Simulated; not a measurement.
Molecular dynamics of CsAgN₂O₆

Input file:

```yaml
accuracy: low
crystal:
  lattice:
    - [10.4193, -2.85141, 0.0]
    - [10.4193, 2.85141, 0.0]
    - [-0.306727, 0.0, 5.385032]
  atoms:
    - { symbol: Cs, position: [0.48459601, 0.66462999, 0.28487181] }
    - { symbol: Cs, position: [0.38085991, 0.40334215, 0.72307019] }
    - { symbol: Ag, position: [0.16642775, 0.20138425, 0.80622528] }
    - { symbol: Ag, position: [0.81217568, 0.80841778, 0.23075266] }
    - { symbol: "N", position: [0.08758929, -0.02541094, 0.6844129] }
    - { symbol: "N", position: [0.91335576, 0.99508474, 0.15564433] }
    - { symbol: "N", position: [0.20659428, 0.27074054, 0.31375456] }
    - { symbol: "N", position: [0.71573828, 0.77901103, 0.74262119] }
    - { symbol: O, position: [1.15693693, 0.81111937, 0.62780461] }
    - { symbol: O, position: [-0.04877329, 0.08493459, 0.13152939] }
    - { symbol: O, position: [0.24195756, 0.92661007, 0.72459839] }
    - { symbol: O, position: [0.0928878, 0.76881744, 0.17458862] }
    - { symbol: O, position: [0.71421934, 0.11245305, 0.14882628] }
    - { symbol: O, position: [0.86948745, 0.20689732, 0.68037148] }
    - { symbol: O, position: [0.23633321, 0.30815275, 0.51185168] }
    - { symbol: O, position: [0.65193695, 0.75224673, 0.61668383] }
    - { symbol: O, position: [0.13476662, 0.21049066, 0.30432779] }
    - { symbol: O, position: [0.79947836, 0.80453064, 0.66027074] }
    - { symbol: O, position: [0.26208707, 0.25915525, 0.11247365] }
    - { symbol: O, position: [0.73028435, 0.74334838, 0.96890726] }
basis:
  ecutwfc: 420.0
kpoints:
  mp_grid: { grid: [2, 2, 2] }
hamiltonian:
  xc: pbe
  dispersion: d3bj
scf:
  occupations: { method: fermi_dirac, width: 0.05 }
  lower_state_search: "off"
md:
  timestep: 1
  n_steps: 270
  ensemble: nvt_langevin
  temperature: 1950.0
  initial_velocities: maxwell_boltzmann
  seed: 805597
  friction: 0.005
```

Run as:

```bash
$ dft run input.yaml --threads 2 --pin off --max-ram 5120MiB --backend cpu --events-out ev --progress --plain --runs-dir out
```

It goes on from the last frame of an earlier run, with new velocities.

Output, in part (step lines):

```
md step     0: t =     0.00 fs  T =  1852.5 K  F+E_penalty+E_count = -34850.21454817 eV  E_kin = 4.789083 eV  (11 SCF iters)
md step     1: t =     1.00 fs  T =  1773.8 K  F+E_penalty+E_count = -34849.95745023 eV  E_kin = 4.585735 eV  (11 SCF iters)
md step     2: t =     2.00 fs  T =  1651.8 K  F+E_penalty+E_count = -34849.72201876 eV  E_kin = 4.270299 eV  (10 SCF iters)
md step     3: t =     3.00 fs  T =  1571.8 K  F+E_penalty+E_count = -34849.61230190 eV  E_kin = 4.063419 eV  (10 SCF iters)
md step     4: t =     4.00 fs  T =  1660.1 K  F+E_penalty+E_count = -34849.66560527 eV  E_kin = 4.291718 eV  (10 SCF iters)
md step     5: t =     5.00 fs  T =  1769.1 K  F+E_penalty+E_count = -34849.79771690 eV  E_kin = 4.573485 eV  (8 SCF iters)
md step     6: t =     6.00 fs  T =  1812.5 K  F+E_penalty+E_count = -34849.91841140 eV  E_kin = 4.685590 eV  (8 SCF iters)
md step     7: t =     7.00 fs  T =  1825.9 K  F+E_penalty+E_count = -34849.99276007 eV  E_kin = 4.720329 eV  (8 SCF iters)
[... lines left out ...]
md step   270: t =   270.00 fs  T =  2263.5 K  F+E_penalty+E_count = -34849.79246419 eV  E_kin = 5.851589 eV  (11 SCF iters)
```

The steps, from the saved trajectory:

| time (fs) | T (K) | potential energy less start (eV) |
| --- | --- | --- |
| 0 | 1852 | 0.000 |
| 9 | 1763 | 0.250 |
| 18 | 1741 | 0.362 |
| 27 | 1658 | 0.830 |
| 36 | 1765 | 0.094 |
| 45 | 1583 | 0.491 |
| 54 | 1446 | 0.824 |
| 63 | 1839 | -0.097 |
| 72 | 1567 | -0.089 |
| 81 | 1228 | 1.133 |
| 90 | 1241 | 0.672 |
| 99 | 1184 | 0.770 |
| 108 | 1378 | 0.626 |
| 117 | 996 | 1.693 |
| 126 | 1335 | 1.099 |
| 135 | 1169 | 1.644 |
| 144 | 1362 | 1.095 |
| 153 | 1392 | 1.039 |
| 162 | 1860 | 0.779 |
| 171 | 1773 | 0.773 |
| 180 | 1557 | 1.058 |
| 189 | 1540 | 0.935 |
| 198 | 1755 | 0.461 |
| 207 | 1404 | 1.092 |
| 216 | 1341 | 1.580 |
| 225 | 1680 | 0.591 |
| 234 | 1138 | 2.377 |
| 243 | 1593 | 1.293 |
| 252 | 1480 | 1.919 |
| 261 | 1556 | 2.083 |
| 270 | 2263 | 0.422 |

The run went to its last step. The mean temperature of the second half is 21 % below the set value. A run of 0.27 ps of so small a system gives no equilibrium averages. Limits of this set-up: coarse k mesh, low accuracy level.

Mean squared displacements from the first frame to the last, about the centre of mass: Cs 0.53 Å², Ag 1.09 Å², N 0.52 Å², O 1.11 Å².

Last frame:

```xyz
20
Lattice="10.4193 -2.8514 0.0000 10.4193 2.8514 0.0000 -0.3067 0.0000 5.3850" Properties=species:S:1:pos:R:3
Cs 11.912 -0.203 0.833
Cs 7.594 0.334 4.037
Ag 3.776 -0.650 4.422
Ag 16.834 0.371 2.415
N 0.957 -0.201 3.209
N 19.369 0.560 0.329
N 4.960 0.127 1.524
N 14.586 -0.503 3.776
O 21.256 -1.040 2.434
O -0.389 0.387 -0.312
O 12.020 2.091 4.250
O 7.908 2.599 0.288
O 8.866 -1.252 1.092
O 11.412 -1.852 2.925
O 5.961 0.908 1.869
O 14.359 0.255 2.865
O 3.760 0.559 1.606
O 15.815 -0.811 4.046
O 5.226 -0.928 0.935
O 13.744 -0.821 4.642
```

The run took 28 min on 2 threads of Intel(R) Xeon(R) Platinum 8259CL CPU @ 2.50GHz (Skylake/Cascade Lake), with other jobs on the host, peak memory 1.1 GiB.
